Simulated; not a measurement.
**GeH3 (doublet): trial inputs and their diagnosis at a displaced geometry (v1)**

2 inputs are run for GeH3 (doublet) as typed; the log has to tell whether the result can be used and what must change.

Method: the settings change from run to run; program: unnamed code, Gaussian basis.

## (1) The geometry

The geometry is a PBE0/def2-TZVP stationary point (not a proven minimum) with its atoms shifted at random (size 0.040 Å). No spin-orbit coupling is included. The filled d shell of Ge counts as core when cores are frozen.

4 atoms, charge 0, spin multiplicity 2.

Atoms are counted from 1 here; the program's logs count them from 0.

Bond lengths: Ge1–H2 1.535 Å, Ge1–H3 1.537 Å, Ge1–H4 1.575 Å. Angles: H2–Ge1–H3 110.7°, H2–Ge1–H4 112.7°, H3–Ge1–H4 113.5°.

Geometry (Å):

```
Ge    0.0002   -0.0001   -0.0175
H     1.4643    0.0006    0.4426
H    -0.7010    1.3042    0.3958
H    -0.7747   -1.2975    0.4261
```

## (2) Try 1

Contents of in.yaml:

```yaml
crystal:
  periodic: [false, false, false]
  atoms:
    - {symbol: Ge, position_ang: [0.000158, -0.000101, -0.017546]}
    - {symbol: H, position_ang: [1.464297, 0.000648, 0.442604]}
    - {symbol: H, position_ang: [-0.701030, 1.304162, 0.395821]}
    - {symbol: H, position_ang: [-0.774672, -1.297524, 0.426057]}
basis:
  gaussian: {orbitals: STO-3G}
magnetization: {spin_polarized: false, initial_magnetization: 1}
correlation: {method: mp2, frozen_orbitals: {Ge: 9}}
scf: {lower_state_search: off}
output: {forces: true}
```

The run is started by

```console
$ dft run in.yaml --threads 1 --pin off --events-out ev --progress --plain --max-ram 2393MiB
```

The program printed:

```text
Functional definition: HF
  name "HF"
  cite "Fock, Z. Phys. 61, 126 (1930) doi:10.1007/BF01340294"
  parent pbe
  exchange = exact_x
  correlation = 0
these checks for a lower state are left out or cut short: starts, cluster_reference, orbital_swaps, neighbouring_geometries, increment
Error: "frozen_orbitals" has no count for H
```

Run time: 0.03 s. Hardware: 1 thread of Arm Neoverse V2, shared host.

Diagnosis: The run was refused. The frozen-orbital counts are incomplete or too large. Fix: leave frozen_orbitals out, or give each element a count that its core has.

## (3) Try 2

Contents of in.yaml:

```yaml
crystal:
  periodic: [false, false, false]
  atoms:
    - {symbol: Ge, position_ang: [0.000158, -0.000101, -0.017546]}
    - {symbol: H, position_ang: [1.464297, 0.000648, 0.442604]}
    - {symbol: H, position_ang: [-0.701030, 1.304162, 0.395821]}
    - {symbol: H, position_ang: [-0.774672, -1.297524, 0.426057]}
basis:
  gaussian: {orbitals: 6-31G}
magnetization: {spin_polarized: false, initial_magnetization: 1}
correlation: {method: sc_nevpt2, electrons: valence, active_space: {window: {electrons: 23, orbitals: 14}}}
accuracy: high
```

Launched as before.

The program printed, shortened:

```text
Functional definition: HF
  name "HF"
  cite "Fock, Z. Phys. 61, 126 (1930) doi:10.1007/BF01340294"
  parent pbe
[...]
595 factors; integrals over basis functions are off by at most 3.9e-9 eV
[...]
mean field -56510.14556197 eV, -2076.7095454501 hartree, gradient 2.3e-8 eV, S^2 0.750000; 0 other end points of the search recorded, 0 dependent functions left out
reference -56510.14556197 eV, -2076.7095454501 hartree; 18, 17 occupied and 17, 18 virtual orbitals, 595 factors
state -56511.07235723 eV, -2076.7436045474 hartree
state -56511.07235723 eV, -2076.7436045474 hartree; corrected -56515.90635475 eV, -2076.9212506798 hartree
state -56511.07098263 eV, -2076.7435540320 hartree
state -56511.07098263 eV, -2076.7435540320 hartree; corrected -56515.90415450 eV, -2076.9211698222 hartree
state -56511.07235723 eV, -2076.7436045474 hartree; corrected -56515.90635475 eV, -2076.9212506798 hartree
the orbitals are reached from a further start. From the first start the search ends at -56511.07098263 eV, -2076.7435540320 hartree
WARN: 8 active orbitals are nearly empty or full. The corrections depend on them more than the energy does, and are more stable in an active space without them
Total energy: -56515.90635475 eV, -2076.9212506798 hartree
```

Run time: 16 s. Hardware: 1 thread of Arm Neoverse V2, shared host.

The program accepted this input and the run converged. From the report: 33,124 determinants; active occupations 2.00, 2.00, 2.00, 2.00, 2.00, 2.00, 2.00, 2.00, 2.00, 1.98, 1.97, 1.00, 0.03, 0.02. The report marks this result as in doubt.

## (4) How the runs ended

```csv
try,level,ended,cause,time
1,MP2 on ROHF/STO-3G,refused,the frozen-orbital counts are incomplete or too large,0.03 s
2,"NEVPT2(23,14)/6-31G",converged,,16 s
```

1 refused, 1 converged.
